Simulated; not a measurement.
# C₂H₄AlN: single points with varied inputs, part 2 of 2

Gaussian basis; the settings change from run to run.

## (8) PBE0/def2-SVP

The input, in.yaml:

```yaml
crystal:
  periodic: [false, false, false]
  atoms:
    - {symbol: C, position_ang: [-1.088633, 0.542326, -0.547326]}
    - {symbol: N, position_ang: [-0.087335, 1.170711, -0.051620]}
    - {symbol: C, position_ang: [0.959130, 0.232547, 0.427940]}
    - {symbol: Al, position_ang: [-0.283312, -1.190065, -0.136162]}
    - {symbol: H, position_ang: [-1.920589, 1.127463, -0.941498]}
    - {symbol: H, position_ang: [1.172666, 0.416270, 1.484012]}
    - {symbol: H, position_ang: [1.890337, 0.408336, -0.116574]}
    - {symbol: H, position_ang: [-0.550064, -2.764688, -0.174571]}
basis:
  gaussian: {orbitals: def2-SVP}
hamiltonian: {xc: {name: PBE0}}
output: {forces: true}
```

Launch:

```
dft run in.yaml --threads 2 --pin off --events-out ev --progress --plain --max-ram 4352MiB
```

What it wrote:

```text
Functional definition: PBE0
  name "PBE0"
  cite "Adamo & Barone, J. Chem. Phys. 110, 6158 (1999) doi:10.1063/1.478522"
  cite "Perdew, Burke & Ernzerhof, Phys. Rev. Lett. 77, 3865 (1996) doi:10.1103/PhysRevLett.77.3865"
  parent pbe
  parameter a = 0.25
  parameter kappa = 0.804
  parameter beta = 0.06672455060314922
  exchange = (1 - a)*pbe_x(kappa = kappa, mu = beta*pi^2/3) + a*exact_x
  correlation = pbe_c(beta = beta)
801 factors; integrals over basis functions are off by at most 1.2e-3 eV
mean field evaluation 1: about -10205.6669 eV, gradient 4.6e1 eV
mean field evaluation 2: about -10194.2123 eV, gradient 7.8e1 eV
mean field evaluation 4: about -10211.5366 eV, gradient 6.0e0 eV
mean field evaluation 8: about -10211.7965 eV, gradient 6.3e-1 eV
mean field evaluation 16: about -10211.7975 eV, gradient 4.2e-5 eV
mean field -10211.79751855 eV, -375.2766370016 hartree, gradient 1.4e-5 eV, S^2 0.000000; 0 other end points of the search recorded, 0 dependent functions left out
the calculation of the forces begins
reference -10211.79754742 eV, -375.2766380629 hartree; 18, 18 occupied and 62, 62 virtual orbitals, 801 factors
Total energy: -10211.79754742 eV, -375.2766380629 hartree
Atom 0 at    -1.088633     0.542326    -0.547326 Å, force     0.014108    -0.160257    -0.000287 eV/Å
Atom 1 at    -0.087335     1.170711    -0.051620 Å, force     0.280376     0.052446     0.136740 eV/Å
Atom 2 at     0.959130     0.232547     0.427940 Å, force    -0.344861     0.062583    -0.151609 eV/Å
Atom 3 at    -0.283312    -1.190065    -0.136162 Å, force    -0.072575    -0.166288    -0.032701 eV/Å
Atom 4 at    -1.920589     1.127463    -0.941498 Å, force    -0.283046     0.145517    -0.134838 eV/Å
Atom 5 at     1.172666     0.416270     1.484012 Å, force     0.103664     0.053706     0.311201 eV/Å
Atom 6 at     1.890337     0.408336    -0.116574 Å, force     0.299448     0.051890    -0.131859 eV/Å
Atom 7 at    -0.550064    -2.764688    -0.174571 Å, force     0.002885    -0.039598     0.003354 eV/Å
Dipole moment:     0.003426    -0.349092    -0.010737 e Å
```

Run time: 1.6 s. Hardware: 2 threads of Arm Neoverse V1, shared host; peak memory 0.36 GiB.

Largest force 0.382 eV/Å, dipole 1.68 D.

## (9) BLYP/STO-3G

This run has D3(BJ) dispersion, the search for lower states set to full.

in.yaml: that of step 8 with these lines changed.

```diff
@@ -12,4 +12,4 @@
 basis:
-  gaussian: {orbitals: def2-SVP}
-hamiltonian: {xc: {name: PBE0}}
-output: {forces: true}
+  gaussian: {orbitals: STO-3G}
+hamiltonian: {xc: {name: BLYP}, dispersion: d3bj}
+scf: {lower_state_search: full}
```

Same command.

What it wrote:

```text
Functional definition: BLYP
  name "BLYP"
  cite "Becke, Phys. Rev. A 38, 3098 (1988) doi:10.1103/PhysRevA.38.3098"
  cite "Lee, Yang & Parr, Phys. Rev. B 37, 785 (1988) doi:10.1103/PhysRevB.37.785"
  parameter beta = 0.0042
  parameter a = 0.04918
  parameter b = 0.132
  parameter c = 0.2533
  parameter d = 0.349
  exchange = b88_x(beta = beta)
  correlation = lyp_c(a = a, b = b, c = c, d = d)
359 factors; integrals over basis functions are off by at most 5.0e-5 eV
mean field evaluation 1: about -10093.7408 eV, gradient 2.8e1 eV
mean field evaluation 2: about -10093.6576 eV, gradient 2.8e1 eV
mean field evaluation 4: about -10095.8088 eV, gradient 1.6e1 eV
mean field evaluation 8: about -10096.5438 eV, gradient 1.6e-1 eV
mean field evaluation 16: about -10079.2492 eV, gradient 2.1e1 eV
mean field -10096.54316024 eV, -371.0411174561 hartree, gradient 5.4e-5 eV, S^2 0.000000; 0 other end points of the search recorded, 0 dependent functions left out
reference -10096.54339259 eV, -371.0411259947 hartree; 18, 18 occupied and 10, 10 virtual orbitals, 359 factors
Total energy: -10096.86236241 eV, -371.0528479194 hartree
```

Wall time 0.5 s (2 threads of Arm Neoverse V1, shared host); peak memory 0.36 GiB.

## (10) revPBE0/aug-cc-pVTZ

Options: atoms shaken by 0.15 Å.

The input, in.yaml:

```yaml
crystal:
  periodic: [false, false, false]
  atoms:
    - {symbol: C, position_ang: [-0.979122, 0.401911, -0.442561]}
    - {symbol: N, position_ang: [-0.064439, 1.329895, 0.126997]}
    - {symbol: C, position_ang: [0.848321, -0.074838, 0.409560]}
    - {symbol: Al, position_ang: [-0.529004, -1.065820, 0.270277]}
    - {symbol: H, position_ang: [-2.013331, 1.338826, -1.293312]}
    - {symbol: H, position_ang: [0.978822, 0.568101, 1.270767]}
    - {symbol: H, position_ang: [2.119414, 0.363673, -0.119359]}
    - {symbol: H, position_ang: [-0.504748, -2.915557, -0.026738]}
basis:
  gaussian: {orbitals: aug-cc-pVTZ}
hamiltonian: {xc: {name: revPBE0}}
```

Same command.

What it wrote:

```text
Functional definition: revPBE0
  name "revPBE0"
  cite "Zhang & Yang, Phys. Rev. Lett. 80, 890 (1998) doi:10.1103/PhysRevLett.80.890"
  cite "Adamo & Barone, J. Chem. Phys. 110, 6158 (1999) doi:10.1063/1.478522"
  cite "Perdew, Burke & Ernzerhof, Phys. Rev. Lett. 77, 3865 (1996) doi:10.1103/PhysRevLett.77.3865"
  parameter a = 0.25
  parameter kappa = 1.245
  parameter beta = 0.06672455060314922
  exchange = (1 - a)*pbe_x(kappa = kappa, mu = beta*pi^2/3) + a*exact_x
  correlation = pbe_c(beta = beta)
1210 factors; their error is unknown
mean field evaluation 1: about -10204.5320 eV, gradient 6.3e1 eV
mean field evaluation 2: about -10186.5121 eV, gradient 9.6e1 eV
mean field evaluation 4: about -10213.9368 eV, gradient 1.9e1 eV
mean field evaluation 8: about -10214.6782 eV, gradient 1.2e-1 eV
mean field evaluation 16: about -10214.6749 eV, gradient 4.5e-4 eV
mean field -10214.67491916 eV, -375.3823795239 hartree, gradient 2.7e-5 eV, S^2 0.000000; 0 other end points of the search recorded, 0 dependent functions left out
reference -10214.67498584 eV, -375.3823819741 hartree; 18, 18 occupied and 262, 262 virtual orbitals, 1210 factors
Total energy: -10214.67498584 eV, -375.3823819741 hartree
```

It took 6.5 s on 2 threads of Arm Neoverse V1, shared host; peak memory 0.52 GiB.

## (11) All runs side by side

| level | charge | multiplicity | geometry | functions | energy (eV) | time |
| --- | --- | --- | --- | --- | --- | --- |
| B2PLYP/def2-mTZVP | 0 | 1 | relaxed | 91 | -10217.921 | 4.8 s |
| wB97X-V/aug-pcseg-2 | 0 | 1 | scaled, point charge | 280 | -10221.099 | 17 s |
| r2SCAN/def2-TZVPD | 0 | 1 | relaxed | 190 | -10222.785 | 5.5 s |
| wB97M-V/pcseg-2 | 0 | 1 | relaxed | 180 | -10236.136 | 11 s |
| rPW86-PBE/ANO-RCC-VTZP | -1 | 2 | scaled | 180 | -10253.276 | 57 s |
| B97M-V/def2-TZVP | 1 | 2 | shaken | 154 | -10215.256 | 40 s |
| PBE0/def2-SVP | 0 | 1 | relaxed | 80 | -10211.798 | 1.6 s |
| BLYP/STO-3G | 0 | 1 | relaxed | 28 | -10096.862 | 0.5 s |
| revPBE0/aug-cc-pVTZ | 0 | 1 | shaken | 280 | -10214.675 | 6.5 s |

## (12) Summary of results

This closing draws on all 2 parts.

| quantity | value |
| --- | --- |
| runs | 9 |
| quickest | BLYP/STO-3G, 0.5 s |
| slowest | rPW86-PBE/ANO-RCC-VTZP, 57 s |
| spread of total energies, same state and geometry | 139.3 eV |
| dipole, same state and geometry | 1.62 to 1.96 D |

In words: Run time spans a factor of 114, from BLYP/STO-3G to rPW86-PBE/ANO-RCC-VTZP. The jobs differ in tasks and options as well as level. Total energies at one charge and spin differ by 139 eV between levels, so only differences within one level mean anything. Some of these runs are scalar-relativistic and others not, which shifts the totals of all-electron atoms past neon by eV; core potentials, where a basis has them, take the core out of the total altogether. At the PBE0-D4/def2-TZVP geometry and in the same state, runs without warnings or point charges leave forces up to 0.74 eV/Å (B2PLYP/def2-mTZVP). At that geometry and state the dipole changes by 21 % between the lowest and highest value.
